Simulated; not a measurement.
# LiIn: stress in a strained cell, part 2 of 2

LiIn is deformed so: equal xy, yz and zx engineering shear strains of +2 %. What stress and forces result, by LAPW, PAW and all-electron datasets made for the crystal?

DFT PBEsol; a database cell (COD). «Crystal datasets» are all-electron PAW datasets made for this crystal. The steps go on from the part before.

### 5 All-electron PAW on datasets made for the crystal

File input.yaml:

```yaml
crystal:
  lattice:
    - [0.06786, 3.42693, 3.42693]
    - [3.42693, 0.06786, 3.42693]
    - [3.42693, 3.42693, 0.06786]
  atoms:
    - { symbol: Li, position: [0.0, 0.0, 0.0] }
    - { symbol: Li, position: [0.25, 0.25, 0.25] }
    - { symbol: In, position: [0.5, 0.5, 0.5] }
    - { symbol: In, position: [0.75, 0.75, 0.75] }
kpoints:
  mp_grid: { grid: [9, 9, 9] }
scf:
  occupations: { method: fermi_dirac, width: 0.03 }
hamiltonian:
  xc: pbesol
  pseudopotentials: { kind: all_electron, datasets: crystal }
output:
  forces: true
  stress: true
  eigenvalues: true
  efg: { contact_densities: true }
```

Launch:

```sh
$ dft run input.yaml --threads 1 --pin off --max-ram 4096MiB --backend cpu --events-out ev --progress --plain --runs-dir out
```

Standard output:

```text
hamiltonian.pseudopotentials.datasets: crystal makes datasets for this crystal and solves the spheres of its atoms anew in each pass: cutoff 240.0 eV, the density's 960.0 eV; for an error of 0.50 meV an atom under PBE, 2.0 meV for the cell; an energy difference from a run of another recipe may be off by several times the error for the cell, under r2SCAN by more, where some 0.1 meV an atom stays at smaller errors; Li in spheres of 1.376 Å, 1 of its electrons in bands; In in spheres of 1.376 Å, 13 of its electrons in bands
band count auto-derived: 19 (N_el = 28.0; filled up to band 14; 18 by the electrons, moments and atoms)
In: output.efg is read without spin–orbit coupling, which moves field gradients at and beside such atoms by some per cent and up to a factor of two; PAW files take it under magnetization.noncollinear and magnetization.spin_orbit
Engine: dft
Pseudopotentials: kind: all_electron
Pseudopotential: Li, paw, valence charge 1, recommended cutoff 240 eV (normal), Koelling and Harmon's equation, gaussian nucleus
Pseudopotential: In, paw, valence charge 13, recommended cutoff 240 eV (normal), Koelling and Harmon's equation, gaussian nucleus
Functional definition: PBEsol
  exchange = pbesol_x
  correlation = pbesol_c
Crystal: 4 atoms, lattice volume = 78.100 Å³
Basis set: ecut = 240 eV, 659 PW (Γ), exchange–correlation on 50×50×50 points (8 copies of the dense FFT grid, shifted against one another)
Bands: 19, of which v1, the nominal top of the filled ones, is band 14 counted from 1 (13 counted from 0)
Symmetry: 12 space group operations
Space group: R-3m (ITA 166), of the structure as read, at distance tolerance 4.3e-5 Å
k-points: 85 of 729
Non-local potential: Li, projectors of the file, l = 0: 1, l = 1: 1
Non-local potential: In, projectors of the file, l = 0: 1, l = 1: 1, l = 2: 2
PAW form: soft (Blöchl's): semilocal exchange-correlation on the pseudo side does not see the compensation charge
PAW one-centre angular grid: Li, 110 points (default); XC on its mesh's 2121 points in the sphere
PAW one-centre angular grid: In, 590 points (default); XC on its mesh's 1869 points in the sphere
Initial density: superposition of atomic densities (neutral atoms: chi_scale 0, normalization atom)
Initial wavefunctions: pseudopotential atomic-orbital guess
Functional: x = pbesol(κ = 0.804, μ = 0.12345679012345678), c = pbesol(β = 0.046)
iter 1 solved again at ethr=1.87e-3 eV; its pass at ethr=1.00e-1 eV (dr2=5.24e-1 eV) is discarded
SCF iter   1: F=—  HF=-320354.416409 eV  |F-HF|=—  |Δ(HF+E_count)|=         —  Δρ=2.29e-2  dr2=4.98e-1  ethr=1.87e-3  ⟨swp⟩=3.2  Hψ=8558  notcnv=0
preconditioner: auto → Kerker (q_TF=auto, 2.300 Å⁻¹)  [metal: Δε(μ)=0.043 eV  Ē_g=14.136 eV  σ=0.030 eV  W_gap=0.35  n_scr=14 (ndim 8)  ℏωp=22.2 eV  f_vac=0.002  D(μ)=1.12/eV (n_scr^D=2)]
SCF iter   2: F=—  HF=-320354.360536 eV  |F-HF|=—  |Δ(HF+E_count)|=   5.59e-2  Δρ=1.40e-2  dr2=1.84e-1  ethr=1.78e-3  ⟨swp⟩=2.0  Hψ=3231  notcnv=0
iter 3 solved again at ethr=4.28e-5 eV; its pass at ethr=6.58e-4 eV (dr2=1.20e-2 eV) is discarded
SCF iter   3: F=—  HF=-320354.314658 eV  |F-HF|=—  |Δ(HF+E_count)|=   4.59e-2  Δρ=3.53e-3  dr2=1.19e-2  ethr=4.28e-5  ⟨swp⟩=2.1  Hψ=6872  notcnv=0  defer=3
SCF iter   4: F=—  HF=-320354.313748 eV  |F-HF|=—  |Δ(HF+E_count)|=   9.10e-4  Δρ=1.41e-3  dr2=1.30e-3  ethr=4.26e-5  ⟨swp⟩=3.1  Hψ=3828  notcnv=0  defer=3
SCF iter   5: F=—  HF=-320354.315649 eV  |F-HF|=—  |Δ(HF+E_count)|=   1.90e-3  Δρ=4.75e-4  dr2=1.78e-4  ethr=4.64e-6  ⟨swp⟩=3.1  Hψ=3842  notcnv=0  defer=2
SCF iter   6: F=—  HF=-320354.315644 eV  |F-HF|=—  |Δ(HF+E_count)|=   4.21e-6  Δρ=1.48e-4  dr2=1.54e-5  ethr=6.37e-7  ⟨swp⟩=3.0  Hψ=3681  notcnv=0
SCF iter   7: F=—  HF=-320354.315641 eV  |F-HF|=—  |Δ(HF+E_count)|=   3.16e-6  Δρ=4.32e-5  dr2=2.34e-6  ethr=5.48e-8  ⟨swp⟩=3.0  Hψ=3007  notcnv=0
SCF iter   8: F=—  HF=-320354.315642 eV  |F-HF|=—  |Δ(HF+E_count)|=   3.01e-7  Δρ=1.08e-5  dr2=1.58e-7  ethr=8.34e-9  ⟨swp⟩=2.5  Hψ=2864  notcnv=0
SCF iter   9: F=-320354.315641 eV  HF=-320354.315641 eV  |F-HF|=9.26e-9  |Δ(HF+E_count)|=   2.42e-8  Δρ=2.59e-6  dr2=8.68e-9  ethr=5.64e-10  ⟨swp⟩=3.0  Hψ=3215  notcnv=0
SCF 1 converged in 9 iterations: F = -320354.315643 eV  dr2 = 8.68e-9
  Residual-converged pass: ⟨swp⟩=3.0  Hψ=3637  notcnv=0  max |occ|·‖R‖ = 6.6e-6 eV (tolerance 6.7e-6 eV)  dr2=8.04e-9  dr2_onsite=3.38e-9  max |Δocc| = 6.8e-10
SCF converged after 9 iterations
Free energy (F): -320354.315643 eV
Harris-Foulkes:  -320354.315643 eV  (|F-HF|=9.26e-9)
Internal energy: -320354.312730 eV  (E = F + TS)
E sigma→0 (E₀):  -320354.314186 eV
Entropy (-TS):   -0.002913 eV (-0.728 meV/atom)
Past the cutoff: the bands carry plane waves up to 1.75 times it, of which those up to 1.5 times it add -0.000277 eV an atom, each by itself; the spheres take 0.000458 eV an atom off the energy for waves past 1.75 times it
By the cutoff:   a pressure is off by up to 0.009 GPa (1.2 times the spheres' own share and the shells' term, over an atom's volume, and 0.004 GPa: a bound that held against runs at twice the plane waves)
Past the cutoffs: a stress includes 0.0016 GPa for waves and charges beyond them, in addition to the slope of what the spheres take
In the spheres:  the bands' charges fall short by 4.2e-7 e at most (sound up to 1e-3)
Fermi energy:    10.536491 eV
--- Per-component energies (eV) ---
  The terms above E_closure are by the made datasets' own strengths, without shells solved beside the bands.
--- Forces (eV/Å), atoms counted from 1 ---
  atom   1  Li    -0.00165089    -0.00165089    -0.00165089
  atom   2  Li     0.00165089     0.00165089     0.00165089
  atom   3  In     0.04058063     0.04058063     0.04058063
  atom   4  In    -0.04058063    -0.04058063    -0.04058063
  max |Σ_I F_I| component: 6.94e-18 eV/Å
--- Stress (GPa, compression-positive) ---
       -0.053973      -0.578772      -0.578772
       -0.578772      -0.053973      -0.578772
       -0.578772      -0.578772      -0.053973
  P = ⅓ Tr σ = -0.0540 GPa (-0.540 kbar)
--- PAW observables at the nuclei: V_zz in 10²¹ V/m², potentials from the cell's mean, atoms counted from 1 ---
  atom   1  Li V_zz =    +0.007716   η = 0.0000   by run symmetry: allowed
            electrostatic potential = -169.205746 V   contact ρ = 92.962190 e/Å³
  atom   2  Li V_zz =    +0.007716   η = 0.0000   by run symmetry: allowed
            electrostatic potential = -169.205746 V   contact ρ = 92.962190 e/Å³
  atom   3  In V_zz =    +2.281022   η = 0.0000   by run symmetry: allowed
            electrostatic potential = -7934.870080 V   contact ρ = 1131307.223179 e/Å³
  atom   4  In V_zz =    +2.281022   η = 0.0000   by run symmetry: allowed
            electrostatic potential = -7934.870080 V   contact ρ = 1131307.223179 e/Å³
--- Band table (eV; the first three rows and the last of 85) ---
  k-point 0: bands = ["-4.6745", "-4.6745", "-4.6157", "-4.6042", "-4.6042", "-4.2674", "-4.2234", "-4.2234", "-4.1731", "-4.1731", "1.2358", "10.9730", "11.0845", "11.2888", "11.2888", "11.5911", "11.7062"]
  k-point 1: bands = ["-4.6867", "-4.6745", "-4.6362", "-4.5848", "-4.5761", "-4.2718", "-4.2372", "-4.2303", "-4.1681", "-4.1632", "1.3477", "9.4113", "10.5505", "10.7506", "11.1499", "12.1149", "12.3056"]
  k-point 2: bands = ["-4.7023", "-4.6769", "-4.6443", "-4.5522", "-4.5493", "-4.2776", "-4.2594", "-4.2445", "-4.1611", "-4.1498", "1.6777", "7.6464", "10.0944", "10.2323", "10.8723", "12.3284", "12.3386"]
  k-point 84: bands = ["-4.7227", "-4.7171", "-4.5899", "-4.5344", "-4.5266", "-4.3100", "-4.2718", "-4.2593", "-4.1343", "-4.1279", "2.7843", "4.9928", "8.7163", "9.5145", "11.1713", "12.2218", "12.3864"]
```

Wall time 15 s (1 thread of Arm Neoverse V2, shared host); peak memory 0.53 GiB.

Read from it: pressure -0.05 GPa; no gap; largest force 0.070 eV/Å; Vzz Li1 0.01 (η = 0.00), In3 2.28 (η = 0.00) (10²¹ V/m²).

### 6 Side by side

Stress (GPa, compression positive):

```csv
method,xx,yy,zz,yz,xz,xy
LAPW,-0.05,-0.05,-0.05,-0.58,-0.58,-0.58
PAW,-0.06,-0.06,-0.06,-0.58,-0.58,-0.58
crystal datasets,-0.05,-0.05,-0.05,-0.58,-0.58,-0.58
```

Forces (eV/Å):

```csv
atom,LAPW x,LAPW y,LAPW z,PAW x,PAW y,PAW z,crystal datasets x,crystal datasets y,crystal datasets z
Li1,-0.002,-0.002,-0.002,-0.002,-0.002,-0.002,-0.002,-0.002,-0.002
Li2,0.002,0.002,0.002,0.002,0.002,0.002,0.002,0.002,0.002
In3,0.041,0.041,0.041,0.040,0.040,0.040,0.041,0.041,0.041
In4,-0.041,-0.041,-0.041,-0.040,-0.040,-0.040,-0.041,-0.041,-0.041
```

```
          method  pressure (GPa)  largest force (eV/Å)  Vzz Li1 (10²¹ V/m²)  Vzz In3 (10²¹ V/m²)  SCF cycles, by the record's count
            LAPW           -0.05                 0.070                    –                    –                                  9
             PAW           -0.06                 0.070                 0.01                 2.29                                  7
crystal datasets           -0.05                 0.070                 0.01                 2.28                                  9
```

### 7 Summary of results

This closing draws on all 2 parts.

```
                                 quantity                                              value
                                 pressure  LAPW -0.05, PAW -0.06, crystal datasets -0.05 GPa
largest shear or deviatoric stress (LAPW)                                           0.58 GPa
```

In words: The largest part of the stress beyond the pressure is 0.58 GPa in size; the atoms are carried along and not relaxed. No run of the undeformed cell stands beside it, so pressure and stress hold what the given cell had before the change, as far as its symmetry allows. PAW: stress within 0.01 GPa of LAPW, forces within 1 meV/Å. Crystal datasets: stress within 0.01 GPa of LAPW, forces within 1 meV/Å.
